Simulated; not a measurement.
**AlGaH (quartet): the correlation ladder at scale of all distances = 1.510, 6-31G**

How much of the correlation energy of AlGaH (quartet) does each wave-function method recover here?

Program: an electronic-structure code, Gaussian basis. Level of theory: 6-31G, core rule «outside noble gas», up to 19 orbitals frozen. These are calculated values, not measurements.

The runs, in order: UHF; CCSD(T) on ROHF; CCSD(T) on UHF; BCCD(T) on ROHF; CISD; CCSDT(Q) on ROHF; CCSDT(Q) on UHF; CASSCF and MRCISD+Q, 5 electrons in 5 orbitals; CASSCF and NEVPT2, 5 electrons in 5 orbitals; CASSCF and MRCISD+Q, 7 electrons in 9 orbitals; CASSCF and NEVPT4(SD), 7 electrons in 9 orbitals; CASSCF and NEVPT2, 7 electrons in 9 orbitals; Full CI.

12 further runs of the same task are left out: 9 that didn't finish, 3 set aside as unsound or not needed.

### 1 What is computed

The geometry derives from a PBE0/def2-TZVP stationary point (not a proven minimum). All distances are scaled together. No spin-orbit coupling is included. The filled d shell of Ga may be among the frozen orbitals whatever the setting's name suggests; the logs give the count.

3 atoms, charge 0, spin multiplicity 4.

Atoms are counted from 1 here; the program's logs count them from 0.

No contacts short enough for the rule that draws bonds.

In the tables R marks a restricted open-shell determinant and U an unrestricted one; 'pair' is the active space of 5 electrons in 5 orbitals; 'valence' is the active space of 7 electrons in 9 orbitals; energies count from the table's Hartree-Fock row.

### 2 UHF

Input file in.yaml:

```yaml
crystal:
  periodic: [false, false, false]
  atoms:
    - {symbol: Al, position_ang: [0.000000, 0.000000, 3.108335]}
    - {symbol: Ga, position_ang: [0.000000, 0.000000, -0.377349]}
    - {symbol: H, position_ang: [0.000000, 0.000000, -2.730986]}
basis:
  gaussian: {orbitals: 6-31G}
magnetization: {spin_polarized: true, initial_magnetization: 3}
hamiltonian: {xc: hf}
output: {orbitals: {seedname: orbitals}}
```

On the command line:

```sh
> dft run in.yaml --threads 1 --pin off --events-out ev --progress --plain --max-ram 2393MiB
```

Log:

```text
Functional definition: HF
  name "HF"
  cite "Fock, Z. Phys. 61, 126 (1930) doi:10.1007/BF01340294"
  parent pbe
  exchange = exact_x
  correlation = 0
420 factors; integrals over basis functions are off by at most 4.2e-4 eV
mean field evaluation 1: about -58918.4561 eV, gradient 4.3e0 eV
mean field evaluation 2: about -58918.4680 eV, gradient 4.3e0 eV
mean field evaluation 4: about -58919.0089 eV, gradient 9.2e-1 eV
mean field evaluation 8: about -58919.0309 eV, gradient 3.8e-2 eV
mean field evaluation 16: about -58919.3199 eV, gradient 1.0e0 eV
mean field evaluation 32: about -58918.0244 eV, gradient 5.6e0 eV
mean field evaluation 64: about -58919.1963 eV, gradient 4.5e0 eV
mean field evaluation 96: about -58919.3294 eV, gradient 3.8e-1 eV
mean field evaluation 128: about -58919.0213 eV, gradient 3.7e-1 eV
mean field evaluation 160: about -58918.9958 eV, gradient 5.5e-1 eV
mean field evaluation 192: about -58919.0529 eV, gradient 2.5e0 eV
mean field evaluation 224: about -58919.4462 eV, gradient 1.6e-1 eV
mean field evaluation 256: about -58919.0310 eV, gradient 1.5e-5 eV
mean field evaluation 288: about -58916.2852 eV, gradient 5.7e-1 eV
mean field -58919.48801987 eV, -2165.2512476669 hartree, gradient 4.6e-6 eV, S^2 3.802395; 9 other end points of the search recorded, 0 dependent functions left out
reference -58919.48801987 eV, -2165.2512476669 hartree; 24, 21 occupied and 20, 23 virtual orbitals, 420 factors
Total energy: -58919.48801987 eV, -2165.2512476669 hartree
```

It took 2.2 s on 1 thread of Arm Neoverse V2, shared host.

From the report: ⟨S²⟩ of the determinant 3.802 (pure quartet: 3.75).

### 3 CCSD(T) on ROHF

in.yaml: that of step 2 with these lines changed.

```diff
@@ -8,4 +8,4 @@
   gaussian: {orbitals: 6-31G}
-magnetization: {spin_polarized: true, initial_magnetization: 3}
-hamiltonian: {xc: hf}
-output: {orbitals: {seedname: orbitals}}
+magnetization: {spin_polarized: false, initial_magnetization: 3}
+correlation: {method: ccsd_t, electrons: outside_noble_gas}
+output: {forces: true}
```

Launched as before.

Log, cut to the lines that bear on the results:

```text
Functional definition: HF
  name "HF"
  cite "Fock, Z. Phys. 61, 126 (1930) doi:10.1007/BF01340294"
  parent pbe
[...]
420 factors; integrals over basis functions are off by at most 4.2e-4 eV
[...]
mean field -58919.40198375 eV, -2165.2480858979 hartree, gradient 3.5e-6 eV, S^2 3.750000; 34 other end points of the search recorded, 0 dependent functions left out
[...]
determinant -58919.40198375 eV, -2165.2480858979 hartree, with singles and doubles -58921.28458438 eV, -2165.3172701950 hartree
determinant -58919.38040120 eV, -2165.2472927536 hartree, with singles and doubles -58921.33806820 eV, -2165.3192356890 hartree
determinant -58919.11406255 eV, -2165.2375049889 hartree, with singles and doubles -58920.91925422 eV, -2165.3038445592 hartree
determinant -58918.90589989 eV, -2165.2298551523 hartree, with singles and doubles -58921.34783339 eV, -2165.3195945530 hartree
[...]
19 core orbitals not correlated: weight in the atoms' cores, before any rotation towards them, 0.999 or more for the frozen orbitals, at most 0.000 for the correlated occupied ones
reference -58918.90589989 eV, -2165.2298551523 hartree; 5, 2 occupied and 20, 23 virtual orbitals, 420 factors
second order -1.51527836 eV of doubles, -0.04236254 eV of singles
cycle   1  -1.97701640 eV  change   -5.3e-1 eV  update   1.1e-1
[...]
cycle  19  -2.44941206 eV  change   -3.4e-7 eV  update   4.2e-7
perturbative correction -0.09544677 eV, -0.0035076040 hartree
WARN: these amplitudes may be one of several solutions (largest doubles amplitude 0.31, level shift 0.88 eV)
[...]
Total energy: -58921.45075872 eV, -2165.3233769892 hartree
Atom 0 at     0.000000     0.000000     3.108335 Å, force     0.000000     0.000000    -0.668222 eV/Å
Atom 1 at     0.000000     0.000000    -0.377349 Å, force    -0.000000    -0.000000     0.161464 eV/Å
Atom 2 at     0.000000     0.000000    -2.730986 Å, force     0.000000     0.000000     0.506757 eV/Å
Dipole moment:     0.000000     0.000000     0.118964 e Å
```

It took 15 s on 1 thread of Arm Neoverse V2, shared host.

From the report: correlation -2.5449 eV; T1 0.048; largest double amplitude 0.31. The report flags that the cluster equations may have other roots.

### 4 CCSD(T) on UHF

in.yaml: that of step 3 with these lines changed.

```diff
@@ -8,3 +8,3 @@
   gaussian: {orbitals: 6-31G}
-magnetization: {spin_polarized: false, initial_magnetization: 3}
+magnetization: {spin_polarized: true, initial_magnetization: 3}
 correlation: {method: ccsd_t, electrons: outside_noble_gas}
```

Same command.

Log, cut to the lines that bear on the results:

```text
Functional definition: HF
  name "HF"
  cite "Fock, Z. Phys. 61, 126 (1930) doi:10.1007/BF01340294"
  parent pbe
[...]
420 factors; integrals over basis functions are off by at most 4.2e-4 eV
[...]
mean field -58919.48801987 eV, -2165.2512476669 hartree, gradient 2.4e-6 eV, S^2 3.802395; 34 other end points of the search recorded, 0 dependent functions left out
determinant -58919.48801987 eV, -2165.2512476669 hartree, with singles and doubles -58921.33539893 eV, -2165.3191375952 hartree
determinant -58919.44580749 eV, -2165.2496963906 hartree, with singles and doubles -58921.28375808 eV, -2165.3172398288 hartree
determinant -58919.21388656 eV, -2165.2411734534 hartree, with singles and doubles -58920.91347382 eV, -2165.3036321332 hartree
determinant -58919.09443244 eV, -2165.2367835954 hartree, with singles and doubles -58921.26579694 eV, -2165.3165797690 hartree
[...]
19 core orbitals not correlated: weight in the atoms' cores, before any rotation towards them, 0.999 or more for the frozen orbitals, at most 0.000 for the correlated occupied ones
reference -58919.48801987 eV, -2165.2512476669 hartree; 5, 2 occupied and 20, 23 virtual orbitals, 420 factors
second order -1.05118894 eV of doubles, -0.00000000 eV of singles
cycle   1  -1.87415253 eV  change   -1.1e-6 eV  update   4.3e-6
[...]
cycle   6  -1.87415886 eV  change   -5.8e-8 eV  update   2.3e-8
perturbative correction -0.06130342 eV, -0.0022528592 hartree
[...]
Total energy: -58921.42348215 eV, -2165.3223745937 hartree
Atom 0 at     0.000000     0.000000     3.108335 Å, force     0.000000     0.000000    -0.709906 eV/Å
Atom 1 at     0.000000     0.000000    -0.377349 Å, force    -0.000000    -0.000000     0.201412 eV/Å
Atom 2 at     0.000000     0.000000    -2.730986 Å, force    -0.000000    -0.000000     0.508494 eV/Å
Dipole moment:    -0.000000     0.000000     0.100238 e Å
```

It took 19 s on 1 thread of Arm Neoverse V2, shared host.

From the report: ⟨S²⟩ of the determinant 3.802 (pure quartet: 3.75); correlation -1.9355 eV; T1 0.083; largest double amplitude 0.28.

### 5 BCCD(T) on ROHF

in.yaml: that of step 4 with these lines changed.

```diff
@@ -8,4 +8,3 @@
   gaussian: {orbitals: 6-31G}
-magnetization: {spin_polarized: true, initial_magnetization: 3}
-correlation: {method: ccsd_t, electrons: outside_noble_gas}
-output: {forces: true}
+magnetization: {spin_polarized: false, initial_magnetization: 3}
+correlation: {method: bccd_t, electrons: outside_noble_gas}
```

Launched as before.

Log, cut to the lines that bear on the results:

```text
Functional definition: HF
  name "HF"
  cite "Fock, Z. Phys. 61, 126 (1930) doi:10.1007/BF01340294"
  parent pbe
[...]
420 factors; integrals over basis functions are off by at most 4.2e-4 eV
[...]
mean field -58919.40198375 eV, -2165.2480858979 hartree, gradient 3.5e-6 eV, S^2 3.750000; 34 other end points of the search recorded, 0 dependent functions left out
[...]
determinant -58919.40198375 eV, -2165.2480858979 hartree, with singles and doubles -58921.28458438 eV, -2165.3172701950 hartree
determinant -58919.38040120 eV, -2165.2472927536 hartree, with singles and doubles -58921.33806820 eV, -2165.3192356890 hartree
determinant -58919.11406255 eV, -2165.2375049889 hartree, with singles and doubles -58920.91925422 eV, -2165.3038445592 hartree
determinant -58918.90589989 eV, -2165.2298551523 hartree, with singles and doubles -58921.34783339 eV, -2165.3195945530 hartree
[...]
determinant -58919.38040120 eV, -2165.2472927536 hartree, with singles and doubles -58921.36027255 eV, -2165.3200516837 hartree
determinant -58919.11406255 eV, -2165.2375049889 hartree, with singles and doubles -58920.91568511 eV, -2165.3037133967 hartree
determinant -58918.90589989 eV, -2165.2298551523 hartree, with singles and doubles -58921.35531356 eV, -2165.3198694444 hartree
[...]
19 core orbitals not correlated: weight in the atoms' cores, before any rotation towards them, 0.999 or more for the frozen orbitals, at most 0.000 for the correlated occupied ones
reference -58918.90589989 eV, -2165.2298551523 hartree; 5, 2 occupied and 20, 23 virtual orbitals, 420 factors
second order -1.51527836 eV of doubles, -0.04236254 eV of singles
cycle   1  -2.45931232 eV  change   -9.9e-3 eV  update   1.5e-2
[...]
cycle  14  -2.43835812 eV  change   -8.9e-7 eV  update   4.2e-6
perturbative correction -0.10048723 eV, -0.0036928376 hartree
WARN: these amplitudes may be one of several solutions (largest doubles amplitude 0.30, level shift 0.88 eV)
Total energy: -58921.44474524 eV, -2165.3231559980 hartree
```

It took 13 s on 1 thread of Arm Neoverse V2, shared host.

From the report: correlation -2.5388 eV; largest double amplitude 0.30. The report flags that the cluster equations may have other roots.

### 6 CISD

in.yaml: that of step 5 with these lines changed.

```diff
@@ -9,2 +9,2 @@
 magnetization: {spin_polarized: false, initial_magnetization: 3}
-correlation: {method: bccd_t, electrons: outside_noble_gas}
+correlation: {active_space: {ras: {orbitals: [2, 3, 20], electrons: 7, max_holes: 2, max_particles: 2}, fixed_orbitals: true}}
```

Same command.

Log, cut to the lines that bear on the results:

```text
Functional definition: HF
  name "HF"
  cite "Fock, Z. Phys. 61, 126 (1930) doi:10.1007/BF01340294"
  parent pbe
[...]
420 factors; integrals over basis functions are off by at most 4.2e-4 eV
[...]
mean field -58919.40198375 eV, -2165.2480858979 hartree, gradient 3.5e-6 eV, S^2 3.750000; 23 other end points of the search recorded, 0 dependent functions left out
reference -58919.40198375 eV, -2165.2480858979 hartree; 24, 21 occupied and 20, 23 virtual orbitals, 420 factors
state -58921.18369410 eV, -2165.3135625453 hartree
Total energy: -58921.18369410 eV, -2165.3135625453 hartree
```

Wall time 3.7 s (1 thread of Arm Neoverse V2, shared host).

From the report: 6,738 determinants.

### 7 CCSDT(Q) on ROHF

in.yaml: that of step 6 with these lines changed.

```diff
@@ -9,2 +9,2 @@
 magnetization: {spin_polarized: false, initial_magnetization: 3}
-correlation: {active_space: {ras: {orbitals: [2, 3, 20], electrons: 7, max_holes: 2, max_particles: 2}, fixed_orbitals: true}}
+correlation: {method: ccsdt_q, electrons: outside_noble_gas}
```

Launched as before.

Log, cut to the lines that bear on the results:

```text
Functional definition: HF
  name "HF"
  cite "Fock, Z. Phys. 61, 126 (1930) doi:10.1007/BF01340294"
  parent pbe
[...]
718 factors; integrals over basis functions are off by at most 1.1e-7 eV
[...]
mean field -58919.40220874 eV, -2165.2480941658 hartree, gradient 4.5e-9 eV, S^2 3.750000; 25 other end points of the search recorded, 0 dependent functions left out
[...]
determinant -58919.40220874 eV, -2165.2480941658 hartree, with singles and doubles -58921.28486438 eV, -2165.3172804848 hartree
determinant -58919.38068851 eV, -2165.2473033120 hartree, with singles and doubles -58921.33842773 eV, -2165.3192489014 hartree
determinant -58919.11437859 eV, -2165.2375166032 hartree, with singles and doubles -58920.91961394 eV, -2165.3038577785 hartree
determinant -58918.90618710 eV, -2165.2298657068 hartree, with singles and doubles -58921.34820245 eV, -2165.3196081159 hartree
[...]
determinant -58919.11437859 eV, -2165.2375166032 hartree, with singles and doubles -58920.91603582 eV, -2165.3037262850 hartree
determinant -58918.90618710 eV, -2165.2298657068 hartree, with singles and doubles -58921.35567153 eV, -2165.3198825995 hartree
determinant -58916.61938386 eV, -2165.1458272379 hartree, with singles and doubles -58920.89898277 eV, -2165.3030995970 hartree
[...]
19 core orbitals not correlated: weight in the atoms' cores, before any rotation towards them, 0.999 or more for the frozen orbitals, at most 0.000 for the correlated occupied ones
reference -58918.90618710 eV, -2165.2298657068 hartree; 5, 2 occupied and 20, 23 virtual orbitals, 718 factors
second order -1.51533273 eV of doubles, -0.04235983 eV of singles
cycle   1  -1.97707495 eV  change   -5.3e-1 eV  update   1.1e-1
[...]
cycle  26  -2.59464525 eV  change    5.7e-8 eV  update   5.7e-7
perturbative correction -0.01034928 eV, -0.0003803291 hartree
WARN: these amplitudes may be one of several solutions (largest doubles amplitude 0.36, level shift 0.88 eV)
Total energy: -58921.51118163 eV, -2165.3255974900 hartree
```

Wall time 16 s (1 thread of Arm Neoverse V2, shared host).

From the report: correlation -2.6050 eV; T1 0.053; largest double amplitude 0.36. The report flags that the cluster equations may have other roots.

### 8 CCSDT(Q) on UHF

in.yaml: that of step 7 with these lines changed.

```diff
@@ -8,3 +8,3 @@
   gaussian: {orbitals: 6-31G}
-magnetization: {spin_polarized: false, initial_magnetization: 3}
+magnetization: {spin_polarized: true, initial_magnetization: 3}
 correlation: {method: ccsdt_q, electrons: outside_noble_gas}
```

Same command.

Log, cut to the lines that bear on the results:

```text
Functional definition: HF
  name "HF"
  cite "Fock, Z. Phys. 61, 126 (1930) doi:10.1007/BF01340294"
  parent pbe
[...]
718 factors; integrals over basis functions are off by at most 1.1e-7 eV
[...]
mean field -58919.48830309 eV, -2165.2512580749 hartree, gradient 1.3e-6 eV, S^2 3.802394; 23 other end points of the search recorded, 0 dependent functions left out
determinant -58919.48830309 eV, -2165.2512580749 hartree, with singles and doubles -58921.33327321 eV, -2165.3190594765 hartree
determinant -58919.44603057 eV, -2165.2497045887 hartree, with singles and doubles -58921.27976556 eV, -2165.3170931064 hartree
determinant -58919.21419827 eV, -2165.2411849088 hartree, with singles and doubles -58920.91111848 eV, -2165.3035455763 hartree
determinant -58919.03126302 eV, -2165.2344621621 hartree, with singles and doubles -58921.34787969 eV, -2165.3195962546 hartree
[...]
determinant -58919.03126302 eV, -2165.2344621621 hartree, with singles and doubles -58921.35721809 eV, -2165.3199394344 hartree
determinant -58918.57896469 eV, -2165.2178405052 hartree, with singles and doubles -58921.29668077 eV, -2165.3177147289 hartree
determinant -58918.56066914 eV, -2165.2171681563 hartree, with singles and doubles -58921.27756416 eV, -2165.3170122064 hartree
19 core orbitals not correlated: weight in the atoms' cores, before any rotation towards them, 0.999 or more for the frozen orbitals, at most 0.000 for the correlated occupied ones
reference -58919.48830309 eV, -2165.2512580749 hartree; 5, 2 occupied and 20, 23 virtual orbitals, 718 factors
second order -1.05123856 eV of doubles, -0.00000000 eV of singles
cycle   1  -1.44039136 eV  change   -3.9e-1 eV  update   8.5e-2
[...]
cycle  31  -2.01585104 eV  change   -2.7e-7 eV  update   5.9e-7
perturbative correction -0.01061362 eV, -0.0003900434 hartree
WARN: these amplitudes may be one of several solutions (largest doubles amplitude 0.52, level shift 0.00 eV)
Total energy: -58921.51476776 eV, -2165.3257292778 hartree
```

It took 19 s on 1 thread of Arm Neoverse V2, shared host.

From the report: ⟨S²⟩ of the determinant 3.802 (pure quartet: 3.75); correlation -2.0265 eV; T1 0.131; largest double amplitude 0.52. The report flags that the cluster equations may have other roots.

### 9 CASSCF and MRCISD+Q, 5 electrons in 5 orbitals

in.yaml: that of step 8 with these lines changed.

```diff
@@ -8,3 +8,3 @@
   gaussian: {orbitals: 6-31G}
-magnetization: {spin_polarized: true, initial_magnetization: 3}
-correlation: {method: ccsdt_q, electrons: outside_noble_gas}
+magnetization: {spin_polarized: false, initial_magnetization: 3}
+correlation: {method: fic_mrcisd_q, electrons: outside_noble_gas, active_space: {window: {electrons: 5, orbitals: 5}}}
```

Launched as before.

Log, cut to the lines that bear on the results:

```text
Functional definition: HF
  name "HF"
  cite "Fock, Z. Phys. 61, 126 (1930) doi:10.1007/BF01340294"
  parent pbe
[...]
420 factors; integrals over basis functions are off by at most 4.2e-4 eV
[...]
mean field -58919.40198271 eV, -2165.2480858595 hartree, gradient 4.1e-6 eV, S^2 3.750000; 23 other end points of the search recorded, 0 dependent functions left out
reference -58919.40198271 eV, -2165.2480858595 hartree; 24, 21 occupied and 20, 23 virtual orbitals, 420 factors
state -58919.83048979 eV, -2165.2638332043 hartree
contracted CI cycle   1: correlation 0.00000000 eV, 0.0000000000 hartree, residual 5.54e0 eV
contracted CI cycle   2: correlation -1.28630632 eV, -0.0472708852 hartree, residual 1.64e0 eV
contracted CI cycle   3: correlation -1.38249981 eV, -0.0508059308 hartree, residual 5.87e-1 eV
[...]
contracted CI cycle   5: correlation -1.45278867 eV, -0.0533889989 hartree, residual 2.55e-1 eV
contracted CI cycle   6: correlation -1.45549612 eV, -0.0534884959 hartree, residual 1.24e-1 eV
contracted CI cycle   7: correlation -1.45611812 eV, -0.0535113538 hartree, residual 5.91e-2 eV
contracted CI cycle   8: correlation -1.45623841 eV, -0.0535157744 hartree, residual 2.37e-2 eV
contracted CI cycle   9: correlation -1.45626521 eV, -0.0535167595 hartree, residual 1.23e-2 eV
contracted CI cycle  10: correlation -1.45627147 eV, -0.0535169896 hartree, residual 6.45e-3 eV
contracted CI cycle  11: correlation -1.45627262 eV, -0.0535170317 hartree, residual 2.25e-3 eV
contracted CI cycle  12: correlation -1.45627277 eV, -0.0535170371 hartree, residual 8.32e-4 eV
state -58919.74470112 eV, -2165.2606805286 hartree; corrected -58921.35768066 eV, -2165.3199564336 hartree
state -58919.83048979 eV, -2165.2638332043 hartree; corrected -58921.43855128 eV, -2165.3229283741 hartree
[...]
Total energy: -58921.43855128 eV, -2165.3229283741 hartree
```

Run time: 28 s. Hardware: 1 thread of Arm Neoverse V2, shared host.

From the report: 13 determinants; active occupations 1.94, 1.00, 1.00, 1.00, 0.06.

### 10 CASSCF and NEVPT2, 5 electrons in 5 orbitals

in.yaml: that of step 9 with these lines changed.

```diff
@@ -9,2 +9,2 @@
 magnetization: {spin_polarized: false, initial_magnetization: 3}
-correlation: {method: fic_mrcisd_q, electrons: outside_noble_gas, active_space: {window: {electrons: 5, orbitals: 5}}}
+correlation: {method: sc_nevpt2, electrons: outside_noble_gas, active_space: {window: {electrons: 5, orbitals: 5}}}
```

Launched as before.

Log, cut to the lines that bear on the results:

```text
Functional definition: HF
  name "HF"
  cite "Fock, Z. Phys. 61, 126 (1930) doi:10.1007/BF01340294"
  parent pbe
[...]
420 factors; integrals over basis functions are off by at most 4.2e-4 eV
[...]
mean field -58919.40198271 eV, -2165.2480858595 hartree, gradient 4.1e-6 eV, S^2 3.750000; 23 other end points of the search recorded, 0 dependent functions left out
reference -58919.40198271 eV, -2165.2480858595 hartree; 24, 21 occupied and 20, 23 virtual orbitals, 420 factors
state -58919.83048979 eV, -2165.2638332043 hartree
state -58919.83048979 eV, -2165.2638332043 hartree; corrected -58920.66624377 eV, -2165.2945465966 hartree
state -58919.74470112 eV, -2165.2606805286 hartree
state -58919.74470112 eV, -2165.2606805286 hartree; corrected -58920.60569277 eV, -2165.2923213883 hartree
state -58919.83048979 eV, -2165.2638332043 hartree; corrected -58920.66624377 eV, -2165.2945465966 hartree
[...]
Total energy: -58920.66624377 eV, -2165.2945465966 hartree
```

Wall time 28 s (1 thread of Arm Neoverse V2, shared host).

From the report: 13 determinants; active occupations 1.94, 1.00, 1.00, 1.00, 0.06.

[end of part 1 of 2]
